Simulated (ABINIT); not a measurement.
Here is an ABINIT 10.8.3 (patched build) calculation.

run.abi

```
# Datasets: one volume each
ndtset 7
scalecart1 3*0.9795861087
scalecart2 3*0.9864848297
scalecart3 3*0.9932883884
scalecart4 3*1.0000000000
scalecart5 3*1.0066227096
scalecart6 3*1.0131594038
scalecart7 3*1.0196128224

# Pseudopotentials
pp_dirpath "./"
pseudos "Te.GGA_PBE-JTH.xml, Sn.GGA_PBE-JTH.xml"

# Structure
acell 12.1031056597 12.1031056597 12.1031056597
rprim
    -0.3592531141     0.3592531141     0.8613213105
     0.3592531141    -0.3592531141     0.8613213105
     0.3592531141     0.3592531141    -0.8613213105
ntypat 2
znucl 52 50
natom 4
typat 1 2 2 2
xred
     0.0000000000     0.0000000000     0.0000000000
     0.5000000000     0.5000000000     0.0000000000
     0.2500000000     0.7500000000     0.5000000000
     0.7500000000     0.2500000000     0.5000000000

# Plane-wave basis
ecut 22.0
pawecutdg 44.0
pawxcdev 0

# k points
kptopt 1
ngkpt 8 8 8
nshiftk 1
shiftk 0.0 0.0 0.0

# Exchange and correlation
ixc -116133

# Bands and occupations
nband 29
occopt 3
tsmear 0.05 eV

# SCF cycle
nstep 100
tolvrs 1.0e-9

# Output
iomode 3
prtwf 0
prtden 0
prteig 0
prtebands 0
```

Potentials or basis: JTH PAW PBE v2.0.

Command:

```bash
$ mpirun --bind-to none -np 4 abinit run.abi > log 2>&1
```

(1) Predict the bulk modulus at fixed shape and positions.

(2) Estimate the equilibrium volume.

## Answers

(1) 51 GPa (rough).

(2) 27.33 Å³/atom (rough: see the caveat).

Caveat: pressures at fixed basis lie under the slope of the energies; the minimum lies near or beyond the end of the volumes run; the cell was scaled at fixed shape and fractional positions, which overstates the stiffness of a crystal with free parameters, most of all of layers and chains; the PAW data sets were made with another functional, which shifts forces and pressure a little.

The PBEsol equation of state behind this (4 atoms in its input) took 13 min of wall time on 4 MPI ranks of Arm Neoverse V1. The host was shared with other jobs.
